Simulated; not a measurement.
**HBr (singlet): correlated methods under varied settings at distance Br1–H2 = 2.227 Å**

Aim: run HBr (singlet) at one geometry under a spread of methods and options, and see what each costs and gives.

The runs use an electronic-structure code, Gaussian basis; the settings change from run to run.

16 further runs of the same task are left out: 13 that didn't finish, 3 set aside as unsound or not needed.

## Step 1: The system

The geometry derives from a PBE0/def2-TZVP stationary point (not a proven minimum). One bond is set to the value named and the two fragments are kept rigid. No spin-orbit coupling is included. The filled d shell of Br may be among the frozen orbitals whatever the setting's name suggests; the logs give the count.

2 atoms, charge 0, spin multiplicity 1.

Atoms are counted from 1 here; the program's logs count them from 0.

No contacts short enough for the rule that draws bonds.

As a file:

```mol
BrH
  3D, bonds by distance, orders not assigned

  2  0  0  0  0  0  0  0  0  0999 V2000
    0.0000    0.0000    0.0000 Br  0  0
    0.0000    0.0000    2.2270 H   0  0
M  END
```

## Step 2: HF/pcseg-2

File in.yaml:

```yaml
crystal:
  periodic: [false, false, false]
  atoms:
    - {symbol: Br, position_ang: [0.000000, 0.000000, 0.000000]}
    - {symbol: H, position_ang: [0.000000, 0.000000, 2.227000]}
basis:
  gaussian: {orbitals: pcseg-2}
magnetization: {spin_polarized: false}
hamiltonian: {xc: hf}
output: {orbitals: {seedname: orbitals}}
```

Command:

```
$ dft run in.yaml --threads 1 --pin off --events-out ev --progress --plain --max-ram 2393MiB
```

Output:

```text
Functional definition: HF
  name "HF"
  cite "Fock, Z. Phys. 61, 126 (1930) doi:10.1007/BF01340294"
  parent pbe
  exchange = exact_x
  correlation = 0
525 factors; their error is unknown
mean field evaluation 1: about -70009.5431 eV, gradient 1.3e1 eV
mean field evaluation 2: about -70010.4776 eV, gradient 1.0e1 eV
mean field evaluation 4: about -70010.7548 eV, gradient 6.6e-1 eV
mean field evaluation 8: about -70012.2485 eV, gradient 1.3e0 eV
mean field -70012.24946295 eV, -2572.9027117564 hartree, gradient 2.1e-5 eV, S^2 0.000000; 0 other end points of the search recorded, 0 dependent functions left out
reference -70012.24946295 eV, -2572.9027117564 hartree; 18, 18 occupied and 39, 39 virtual orbitals, 525 factors
Total energy: -70012.24946295 eV, -2572.9027117564 hartree
```

It took 0.24 s on 1 thread of Arm Neoverse V1, shared host.

## Step 3: MP2 on UHF/pcseg-2

File in.yaml:

```yaml
crystal:
  periodic: [false, false, false]
  atoms:
    - {symbol: Br, position_ang: [0.000000, 0.000000, 0.000000]}
    - {symbol: H, position_ang: [0.000000, 0.000000, 2.227000]}
basis:
  gaussian: {orbitals: pcseg-2}
magnetization: {spin_polarized: true, initial_magnetization: 0}
correlation: {method: mp2, electrons: outside_noble_gas}
accuracy: high
scf: {lower_state_search: light}
output: {forces: true}
```

The command is unchanged.

Output:

```text
Functional definition: HF
  name "HF"
  cite "Fock, Z. Phys. 61, 126 (1930) doi:10.1007/BF01340294"
  parent pbe
  exchange = exact_x
  correlation = 0
686 factors; integrals over basis functions are off by at most 4.7e-9 eV
mean field evaluation 1: about -70011.0146 eV, gradient 9.4e0 eV
mean field evaluation 2: about -70011.0176 eV, gradient 9.4e0 eV
mean field evaluation 4: about -70012.2214 eV, gradient 1.5e0 eV
mean field evaluation 8: about -70012.2501 eV, gradient 1.1e-4 eV
mean field evaluation 16: about -70012.2501 eV, gradient 2.7e-5 eV
mean field evaluation 32: about -70013.0383 eV, gradient 1.1e-8 eV
mean field evaluation 64: about -70012.1382 eV, gradient 3.2e-3 eV
mean field evaluation 96: about -70012.8845 eV, gradient 1.4e0 eV
mean field -70013.03825294 eV, -2572.9316992537 hartree, gradient 2.8e-8 eV, S^2 0.706681; 11 other end points of the search recorded, 0 dependent functions left out
14 core orbitals not correlated: weight in the atoms' cores, before any rotation towards them, 1.000 or more for the frozen orbitals, at most 0.000 for the correlated occupied ones
reference -70013.03825294 eV, -2572.9316992537 hartree; 4, 4 occupied and 39, 39 virtual orbitals, 686 factors
second order -3.92907268 eV of doubles, -0.00000000 eV of singles
the calculation of the forces begins
Total energy: -70016.96732562 eV, -2573.0760900115 hartree
Atom 0 at     0.000000     0.000000     0.000000 Å, force     0.000000     0.000000     2.277863 eV/Å
Atom 1 at     0.000000     0.000000     2.227000 Å, force    -0.000000    -0.000000    -2.277863 eV/Å
Dipole moment:     0.000000     0.000000     0.197787 e Å
```

Run time: 4 s. Hardware: 1 thread of Arm Neoverse V1, shared host.

From the report: ⟨S²⟩ of the determinant 0.707 (pure singlet: 0.00). The determinant is far from a pure spin state, so its energy mixes those of several spin states (harmless only where they are near-degenerate, as at dissociation).

## Step 4: CASSCF(4,4)/cc-pVDZ

File in.yaml:

```yaml
crystal:
  periodic: [false, false, false]
  atoms:
    - {symbol: Br, position_ang: [0.000000, 0.000000, 0.000000]}
    - {symbol: H, position_ang: [0.000000, 0.000000, 2.227000]}
basis:
  gaussian: {orbitals: cc-pVDZ, point_charges: [{charge: 0.50, position_ang: [3.146, -0.986, -0.943]}]}
correlation: {active_space: {window: {electrons: 4, orbitals: 4}, states: [{multiplicity: 1, weights: [1, 1, 0.5]}, {multiplicity: 3, weights: [1]}]}}
```

Launched as before.

Output:

```text
Functional definition: HF
  name "HF"
  cite "Fock, Z. Phys. 61, 126 (1930) doi:10.1007/BF01340294"
  parent pbe
  exchange = exact_x
  correlation = 0
569 factors; integrals over basis functions are off by at most 1.7e-7 eV
mean field evaluation 1: about -70009.7018 eV, gradient 1.4e1 eV
mean field evaluation 2: about -70009.7030 eV, gradient 1.4e1 eV
mean field evaluation 4: about -70011.0005 eV, gradient 1.8e0 eV
mean field evaluation 8: about -70011.0193 eV, gradient 6.4e-4 eV
mean field -70011.01926962 eV, -2572.8575029854 hartree, gradient 6.8e-6 eV, S^2 0.000000; 0 other end points of the search recorded, 0 dependent functions left out
reference -70011.01926962 eV, -2572.8575029854 hartree; 18, 18 occupied and 14, 14 virtual orbitals, 569 factors
state -70011.57540405 eV, -2572.8779405488 hartree
state -70010.64156706 eV, -2572.8436226723 hartree
state -70006.36927431 eV, -2572.6866188096 hartree
state -70010.85296155 eV, -2572.8513912763 hartree
Total energy: -70010.35844852 eV, -2572.8332182578 hartree
```

Run time: 1.7 s. Hardware: 1 thread of Arm Neoverse V1, shared host.

From the report: 36 determinants; active occupations (of the averaged states) 1.76, 1.43, 0.80, 0.01.

## Step 5: CCSD on RHF/cc-pVDZ

File in.yaml:

```yaml
crystal:
  periodic: [false, false, false]
  atoms:
    - {symbol: Br, position_ang: [0.000000, 0.000000, 0.000000]}
    - {symbol: H, position_ang: [0.000000, 0.000000, 2.227000]}
basis:
  gaussian: {orbitals: cc-pVDZ}
magnetization: {spin_polarized: false}
correlation: {method: ccsd, electrons: outside_noble_gas}
```

Same command.

Output:

```text
Functional definition: HF
  name "HF"
  cite "Fock, Z. Phys. 61, 126 (1930) doi:10.1007/BF01340294"
  parent pbe
  exchange = exact_x
  correlation = 0
359 factors; integrals over basis functions are off by at most 2.0e-3 eV
mean field evaluation 1: about -70009.5780 eV, gradient 1.3e1 eV
mean field evaluation 2: about -70009.5781 eV, gradient 1.3e1 eV
mean field evaluation 4: about -70010.8524 eV, gradient 1.9e0 eV
mean field evaluation 8: about -70010.8722 eV, gradient 7.1e-6 eV
mean field evaluation 16: about -70010.8718 eV, gradient 4.2e-2 eV
mean field -70010.87223429 eV, -2572.8520995365 hartree, gradient 2.6e-6 eV, S^2 0.000000; 0 other end points of the search recorded, 0 dependent functions left out; unrestricted orbitals would lower it
14 core orbitals not correlated: weight in the atoms' cores, before any rotation towards them, 1.000 or more for the frozen orbitals, at most 0.000 for the correlated occupied ones
reference -70010.87223429 eV, -2572.8520995365 hartree; 4, 4 occupied and 14, 14 virtual orbitals, 359 factors
second order -3.75356201 eV of doubles, -0.00000000 eV of singles
cycle   1  -4.16327887 eV  change   -4.1e-1 eV  update   7.6e-2
cycle   2  -4.45275058 eV  change   -2.9e-1 eV  update   4.1e-2
cycle   3  -4.47778397 eV  change   -2.5e-2 eV  update   1.1e-2
cycle   4  -4.47652301 eV  change    1.3e-3 eV  update   2.6e-3
cycle   5  -4.47710507 eV  change   -5.8e-4 eV  update   8.0e-4
cycle   6  -4.47688706 eV  change    2.2e-4 eV  update   2.6e-4
cycle   7  -4.47687904 eV  change    8.0e-6 eV  update   7.0e-5
cycle   8  -4.47690997 eV  change   -3.1e-5 eV  update   1.3e-5
cycle   9  -4.47690468 eV  change    5.3e-6 eV  update   2.5e-6
Total energy: -70015.34913897 eV, -2573.0166227490 hartree
```

It took 0.45 s on 1 thread of Arm Neoverse V1, shared host.

From the report: correlation -4.4769 eV; T1 0.017; largest double amplitude 0.29.

## Step 6: MRCISD+Q(4,7)/def2-SVP

File in.yaml:

```yaml
crystal:
  periodic: [false, false, false]
  atoms:
    - {symbol: Br, position_ang: [0.000000, 0.000000, 0.000000]}
    - {symbol: H, position_ang: [0.000000, 0.000000, 2.227000]}
basis:
  gaussian: {orbitals: def2-SVP}
correlation: {method: fic_mrcisd_q, electrons: outside_noble_gas, active_space: {window: {electrons: 4, orbitals: 7}}}
```

Same command.

Output:

```text
Functional definition: HF
  name "HF"
  cite "Fock, Z. Phys. 61, 126 (1930) doi:10.1007/BF01340294"
  parent pbe
  exchange = exact_x
  correlation = 0
357 factors; integrals over basis functions are off by at most 1.2e-3 eV
mean field evaluation 1: about -70001.7776 eV, gradient 1.3e1 eV
mean field evaluation 2: about -70001.7786 eV, gradient 1.3e1 eV
mean field evaluation 4: about -70003.0646 eV, gradient 2.2e0 eV
mean field evaluation 8: about -70003.0879 eV, gradient 2.0e-5 eV
mean field -70003.08792341 eV, -2572.5660313882 hartree, gradient 2.1e-6 eV, S^2 0.000000; 0 other end points of the search recorded, 0 dependent functions left out; unrestricted orbitals would lower it
reference -70003.08792341 eV, -2572.5660313882 hartree; 18, 18 occupied and 19, 19 virtual orbitals, 357 factors
state -70005.18628022 eV, -2572.6431445786 hartree
contracted CI cycle   1: correlation 0.00000000 eV, 0.0000000000 hartree, residual 1.30e1 eV
contracted CI cycle   2: correlation -2.52046340 eV, -0.0926253216 hartree, residual 2.12e0 eV
contracted CI cycle   3: correlation -2.58346904 eV, -0.0949407360 hartree, residual 4.65e-1 eV
contracted CI cycle   4: correlation -2.58673918 eV, -0.0950609114 hartree, residual 1.31e-1 eV
contracted CI cycle   5: correlation -2.58703461 eV, -0.0950717684 hartree, residual 4.80e-2 eV
contracted CI cycle   6: correlation -2.58708182 eV, -0.0950735034 hartree, residual 2.15e-2 eV
contracted CI cycle   7: correlation -2.58709111 eV, -0.0950738447 hartree, residual 9.23e-3 eV
contracted CI cycle   8: correlation -2.58709252 eV, -0.0950738965 hartree, residual 3.32e-3 eV
contracted CI cycle   9: correlation -2.58709268 eV, -0.0950739025 hartree, residual 1.07e-3 eV
state -70005.18628022 eV, -2572.6431445786 hartree; corrected -70007.88744894 eV, -2572.7424106980 hartree
state -70005.16687610 eV, -2572.6424314901 hartree
contracted CI cycle   1: correlation 0.00000000 eV, 0.0000000000 hartree, residual 1.30e1 eV
contracted CI cycle   2: correlation -2.53061421 eV, -0.0929983570 hartree, residual 2.20e0 eV
contracted CI cycle   3: correlation -2.60220726 eV, -0.0956293531 hartree, residual 4.99e-1 eV
contracted CI cycle   4: correlation -2.60599171 eV, -0.0957684290 hartree, residual 1.32e-1 eV
contracted CI cycle   5: correlation -2.60628118 eV, -0.0957790666 hartree, residual 4.50e-2 eV
contracted CI cycle   6: correlation -2.60632792 eV, -0.0957807843 hartree, residual 2.13e-2 eV
contracted CI cycle   7: correlation -2.60633735 eV, -0.0957811311 hartree, residual 8.75e-3 eV
contracted CI cycle   8: correlation -2.60633857 eV, -0.0957811760 hartree, residual 2.53e-3 eV
contracted CI cycle   9: correlation -2.60633866 eV, -0.0957811793 hartree, residual 6.91e-4 eV
state -70005.16687610 eV, -2572.6424314901 hartree; corrected -70007.88935350 eV, -2572.7424806895 hartree
state -70005.16687610 eV, -2572.6424314901 hartree; corrected -70007.88935350 eV, -2572.7424806895 hartree
state -70004.29667139 eV, -2572.6104520571 hartree
contracted CI cycle   1: correlation 0.00000000 eV, 0.0000000000 hartree, residual 1.29e1 eV
contracted CI cycle   2: correlation -2.85536516 eV, -0.1049327341 hartree, residual 3.42e0 eV
contracted CI cycle   3: correlation -3.19146643 eV, -0.1172842279 hartree, residual 2.07e0 eV
contracted CI cycle   4: correlation -3.29142239 eV, -0.1209575419 hartree, residual 8.05e-1 eV
contracted CI cycle   5: correlation -3.30222869 eV, -0.1213546659 hartree, residual 2.41e-1 eV
contracted CI cycle   6: correlation -3.30322384 eV, -0.1213912371 hartree, residual 7.87e-2 eV
contracted CI cycle   7: correlation -3.30335799 eV, -0.1213961669 hartree, residual 3.30e-2 eV
contracted CI cycle   8: correlation -3.30337777 eV, -0.1213968939 hartree, residual 1.18e-2 eV
contracted CI cycle   9: correlation -3.30338000 eV, -0.1213969758 hartree, residual 3.18e-3 eV
contracted CI cycle  10: correlation -3.30338013 eV, -0.1213969808 hartree, residual 7.57e-4 eV
state -70004.29667139 eV, -2572.6104520571 hartree; corrected -70008.00947651 eV, -2572.7468951285 hartree
state -70004.29667139 eV, -2572.6104520571 hartree; corrected -70008.00947651 eV, -2572.7468951285 hartree
the orbitals are reached from a further start. From the first start the search ends at -70005.18625596 eV, -2572.6431436869 hartree
WARN: the results are in doubt because another end's mean lies 0.890 eV lower, and its corrected mean 0.122 eV higher
Total energy: -70008.00947651 eV, -2572.7468951285 hartree
In doubt: another end's mean lies 0.890 eV lower, and its corrected mean 0.122 eV higher
```

It took 7 s on 1 thread of Arm Neoverse V1, shared host.

From the report: 117 determinants; active occupations 1.98, 1.98, 0.01, 0.01, 0.01, 0.01, 0.01. Mind the lines of doubt at the end of the log.

## Step 7: NEVPT2(4,8)/cc-pVDZ

File in.yaml:

```yaml
crystal:
  periodic: [false, false, false]
  atoms:
    - {symbol: Br, position_ang: [0.000000, 0.000000, 0.000000]}
    - {symbol: H, position_ang: [0.000000, 0.000000, 2.227000]}
basis:
  gaussian: {orbitals: cc-pVDZ}
correlation: {method: sc_nevpt2, electrons: outside_noble_gas, active_space: {window: {electrons: 4, orbitals: 8}}}
output: {forces: true}
```

The command is unchanged.

Output:

```text
Functional definition: HF
  name "HF"
  cite "Fock, Z. Phys. 61, 126 (1930) doi:10.1007/BF01340294"
  parent pbe
  exchange = exact_x
  correlation = 0
359 factors; integrals over basis functions are off by at most 2.0e-3 eV
mean field evaluation 1: about -70009.5780 eV, gradient 1.3e1 eV
mean field evaluation 2: about -70009.5781 eV, gradient 1.3e1 eV
mean field evaluation 4: about -70010.8524 eV, gradient 1.9e0 eV
mean field evaluation 8: about -70010.8722 eV, gradient 7.1e-6 eV
mean field -70010.87223429 eV, -2572.8520995365 hartree, gradient 2.6e-6 eV, S^2 0.000000; 0 other end points of the search recorded, 0 dependent functions left out; unrestricted orbitals would lower it
reference -70010.87223429 eV, -2572.8520995365 hartree; 18, 18 occupied and 14, 14 virtual orbitals, 359 factors
state -70013.04452047 eV, -2572.9319295811 hartree
state -70013.04452047 eV, -2572.9319295811 hartree; corrected -70015.16115244 eV, -2573.0097143714 hartree
the calculation of the forces begins
Total energy: -70015.16115244 eV, -2573.0097143714 hartree
Atom 0 at     0.000000     0.000000     0.000000 Å, force     0.000000    -0.000000     2.822834 eV/Å
Atom 1 at     0.000000     0.000000     2.227000 Å, force    -0.000000     0.000000    -2.822834 eV/Å
Dipole moment:    -0.000010    -0.003004     0.200947 e Å
```

It took 7 s on 1 thread of Arm Neoverse V1, shared host.

From the report: 784 determinants; active occupations 1.98, 1.77, 0.22, 0.01, 0.01, 0.00, 0.00, 0.00.

## Step 8: The runs in one table

Where basis and cores are those of an earlier FCI/cc-pVDZ run (-70015.5087 eV), and the state is the same kind, the miss against it is given. † marks a result that the program doubts.

| level | correlated | functions | energy (eV) | from FCI (meV) | time |
| --- | --- | --- | --- | --- | --- |
| HF/pcseg-2 |  | 57 | -70012.2495 |  | 0.24 s |
| MP2 on UHF/pcseg-2 | outside noble gas | 57 | -70016.9673 |  | 4 s |
| CASSCF(4,4)/cc-pVDZ (mean of several states, beside a point charge) |  | 32 | -70010.3584 |  | 1.7 s |
| CCSD on RHF/cc-pVDZ | outside noble gas | 32 | -70015.3491 | 159.6 | 0.45 s |
| MRCISD+Q(4,7)/def2-SVP † | outside noble gas | 37 | -70008.0095 |  | 7 s |
| NEVPT2(4,8)/cc-pVDZ | outside noble gas | 32 | -70015.1612 | 347.6 | 7 s |

## Step 9: Outcome

```
quantity                          value
    runs                              6
quickest             HF/pcseg-2, 0.24 s
 slowest  MRCISD+Q(4,7)/def2-SVP †, 7 s
```

Total energies in different bases, with other cores or another treatment of relativity can't be set against each other. MRCISD+Q(4,7)/def2-SVP † took 29 times as long as HF/pcseg-2; the jobs differ in more than the method. Among the correlated runs with a miss given, it spans +160 to +348 meV.
